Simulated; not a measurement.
**LaN3F: a trial structure relaxed**

Where does this trial cell of LaN3F go when cell and atoms are let free?

Computed with an electronic-structure code (DFT PBE, scalar-relativistic, plane waves, PAW, unless a step's input says otherwise).

## (1) Starting point

The structure is tetragonal, space group P4mm (No. 99). Conventional cell: a = 3.832 Å, b = 3.832 Å, c = 4.844 Å, α = 90.00°, β = 90.00°, γ = 90.00°. La (site symmetry 4mm) is surrounded by 12 N at 2.77 to 3.15 Å and 4 F at 3.07 Å. Around N (site symmetry 2mm) lie 2 F at 2.12 Å and 6 N at 2.71 to 2.73 Å and 4 La at 3.02 to 3.15 Å. N (site symmetry 4mm) is surrounded by 2 F at 2.00 to 2.84 Å and 4 N at 2.73 Å and 4 La at 2.77 Å. F (site symmetry 4mm) has 5 N at 2.00 to 2.12 Å as nearest neighbours.

As a file:

```
CELL_PARAMETERS angstrom
3.83179 0.00000 0.00000
0.00000 3.83179 0.00000
0.00000 0.00000 4.84389
ATOMIC_POSITIONS crystal
La 0.00000 0.00000 0.98389
N 0.00000 0.50000 0.50068
N 0.50000 0.50000 0.10014
N 0.50000 0.00000 0.50068
F 0.50000 0.50000 0.68722
```

The cell is invented: species swapped into a database cell of PrBPt3 (P4mm, No. 99), with La on the Pr sites, F on the B sites and N on the Pt sites. The dimensions are guesses.

## (2) Probe: one point on a coarse mesh

Input file input.yaml:

```yaml
crystal:
  lattice:
    - [3.83178769, 0.0, 0.0]
    - [0.0, 3.83178769, 0.0]
    - [0.0, 0.0, 4.84389393]
  atoms:
    - { symbol: La, position: [0.0, 0.0, 0.98389405] }
    - { symbol: "N", position: [0.0, 0.5, 0.50067651] }
    - { symbol: "N", position: [0.5, 0.5, 0.10013644] }
    - { symbol: "N", position: [0.5, 0.0, 0.50067651] }
    - { symbol: F, position: [0.5, 0.5, 0.68721551] }
basis:
  ecutwfc: 420
kpoints:
  mp_grid: { grid: [4, 4, 4] }
hamiltonian:
  xc: pbe
scf:
  occupations: { method: gaussian, width: 0.1 }
  lower_state_search: "off"
output:
  forces: true
  stress: true
  eigenvalues: true
```

The run is started by

```sh
> dft run input.yaml --threads 1 --pin off --max-ram 2560MiB --backend cpu --events-out ev --progress --plain --runs-dir out
```

Log (excerpt; [...] marks lines left out):

```text
[...]
SCF converged after 7 iterations
Free energy (F): -8200.835882 eV
[...]
E sigma→0 (E₀):  -8200.829926 eV
Entropy (-TS):   -0.011913 eV (-2.383 meV/atom)
Fermi energy:    7.573335 eV
[...]
--- Forces (eV/Å), atoms counted from 1 ---
  atom   1  La     0.00000000     0.00000000     0.52657778
  atom   2  N     -0.00000000     0.00000000    -0.48404125
  atom   3  N      0.00000000     0.00000000    -0.22802752
  atom   4  N     -0.00000000     0.00000000    -0.48404125
  atom   5  F      0.00000000     0.00000000     0.66957711
[...]
--- Stress (GPa, compression-positive) ---
      -11.327682       0.000000      -0.000000
        0.000000     -11.327682       0.000000
       -0.000000       0.000000     -17.396856
  P = ⅓ Tr σ = -13.3507 GPa (-133.507 kbar)
--- Band table (eV; the first three rows and the last of 18) ---
  k-point 0: bands = ["-24.3134", "-16.1292", "-7.9246", "-7.7134", "-7.7134", "-5.6152", "-4.6336", "-3.7934", "1.6765", "1.6765", "2.4075", "6.1396", "6.6149", "6.6149", "6.8645", "6.8645", "6.9252", "8.7410", "8.9463", "8.9463", "9.1565", "10.4867"]
[...]
```

Run time: 2.7 s. Hardware: 1 thread of Intel Xeon at 2.70GHz, shared host; peak memory 0.37 GiB.

The probe gives pressure -13.4 GPa, largest force 0.67 eV/Å, gap on this mesh none (metal). A cheap, loose relaxation comes first.

(Part 1 of 3 ends here.)
